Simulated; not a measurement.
**HPbO2: what a guessed cell relaxes into**

Aim: relax a trial structure of HPbO2 and see where it ends.

Computed with an electronic-structure code (DFT PBE, scalar-relativistic, plane waves, PAW, unless a step's input says otherwise).

3 further runs of the same task are left out: 2 that didn't finish, 1 set aside as unsound or not needed.

### 1 The starting structure

The structure is tetragonal, space group P4/mmm (No. 123). Conventional cell: a = 3.239 Å, b = 3.239 Å, c = 6.485 Å, α = 90.00°, β = 90.00°, γ = 90.00°. H (site symmetry 4/mmm) has 8 O at 2.54 Å as nearest neighbours. Around Pb (site symmetry 4/mmm) lie 2 O at 2.14 Å. Around O (site symmetry 4mm) lie 1 Pb at 2.14 Å and 1 O at 2.20 Å.

Coordinates:

```cif
data_structure
_symmetry_space_group_name_H-M 'P 1'
_symmetry_Int_Tables_number 1
_cell_length_a 3.2389
_cell_length_b 3.2389
_cell_length_c 6.4850
_cell_angle_alpha 90.000
_cell_angle_beta 90.000
_cell_angle_gamma 90.000
_cell_volume 68.03
loop_
_atom_site_label
_atom_site_type_symbol
_atom_site_fract_x
_atom_site_fract_y
_atom_site_fract_z
_atom_site_occupancy
H1 H 0.50000 0.50000 0.50000 1
Pb1 Pb 0.00000 0.00000 0.00000 1
O1 O 0.00000 0.00000 0.33038 1
O2 O 0.00000 0.00000 0.66962 1
```

A structure generator made this guess: H between sheets of the HgO2 type, stage 1 (P4/mmm, No. 123). The dimensions are guesses.

### 2 A first look at the guess

Contents of input.yaml:

```yaml
crystal:
  lattice:
    - [3.23887069, 0.0, 0.0]
    - [0.0, 3.23887069, 0.0]
    - [0.0, 0.0, 6.48503298]
  atoms:
    - { symbol: H, position: [0.5, 0.5, 0.5] }
    - { symbol: Pb, position: [0.0, 0.0, 0.0] }
    - { symbol: O, position: [0.0, 0.0, 0.33037866] }
    - { symbol: O, position: [0.0, 0.0, 0.66962134] }
basis:
  ecutwfc: 420
kpoints:
  mp_grid: { grid: [6, 6, 4] }
hamiltonian:
  xc: pbe
scf:
  occupations: { method: gaussian, width: 0.1 }
  lower_state_search: "off"
output:
  forces: true
  stress: true
  eigenvalues: true
```

Command:

```sh
$ dft run input.yaml --threads 1 --pin off --max-ram 2048MiB --backend cpu --events-out ev --progress --plain --runs-dir out
```

The program printed (excerpt; [...] marks lines left out):

```text
Warning: RAYON_NUM_THREADS=1 ignored (pool sized by the plan → 1); use --threads N
[...]
Pseudopotentials: kind: paw
Pseudopotential: H, paw, valence charge 1, recommended cutoff 420 eV (normal), H.paw
Pseudopotential: Pb, paw, valence charge 14, recommended cutoff 420 eV (normal), Pb.paw
Pseudopotential: O, paw, valence charge 6, recommended cutoff 420 eV (normal), O.paw
Functional definition: PBE
[...]
Crystal: 4 atoms, lattice volume = 68.030 Å³
Basis set: ecut = 420 eV, 1373 PW (Γ), exchange–correlation on 48×48×90 points (8 copies of the dense FFT grid, shifted against one another)
Bands: 18, of which v1, the nominal top of the filled ones, is band 14 counted from 1 (13 counted from 0)
Symmetry: 16 space group operations
[...]
E sigma→0 (E₀):  -13047.753643 eV
Entropy (-TS):   -0.011003 eV (-2.751 meV/atom)
Fermi energy:    3.831989 eV
[...]
--- Forces (eV/Å), atoms counted from 1 ---
  atom   1  H      0.00000000    -0.00000000     0.00000000
  atom   2  Pb    -0.00000000     0.00000000     0.00000000
  atom   3  O      0.00000000     0.00000000    -0.26039389
  atom   4  O      0.00000000     0.00000000     0.26039389
[...]
--- Stress (GPa, compression-positive) ---
       -1.789750       0.000000       0.000000
        0.000000      -1.789750       0.000000
        0.000000       0.000000     -15.503632
  P = ⅓ Tr σ = -6.3610 GPa (-63.610 kbar)
--- Band table (eV; the first three rows and the last of 30) ---
  k-point 0: bands = ["-14.3014", "-13.3775", "-12.8181", "-12.6664", "-12.6664", "-12.2511", "-11.9019", "-5.6228", "1.7142", "1.9493", "2.8053", "2.8053", "3.6171", "3.6171", "4.1875", "8.3551", "10.6116", "10.6116"]
[...]
```

Run time: 2.3 s. Hardware: 1 thread of Arm Neoverse V1, shared host; peak memory 0.33 GiB.

From the probe: pressure -6.4 GPa, largest force 0.26 eV/Å, gap on this mesh none (metal). A cheap, loose relaxation comes first.

(Continued in part 2 of 3.)
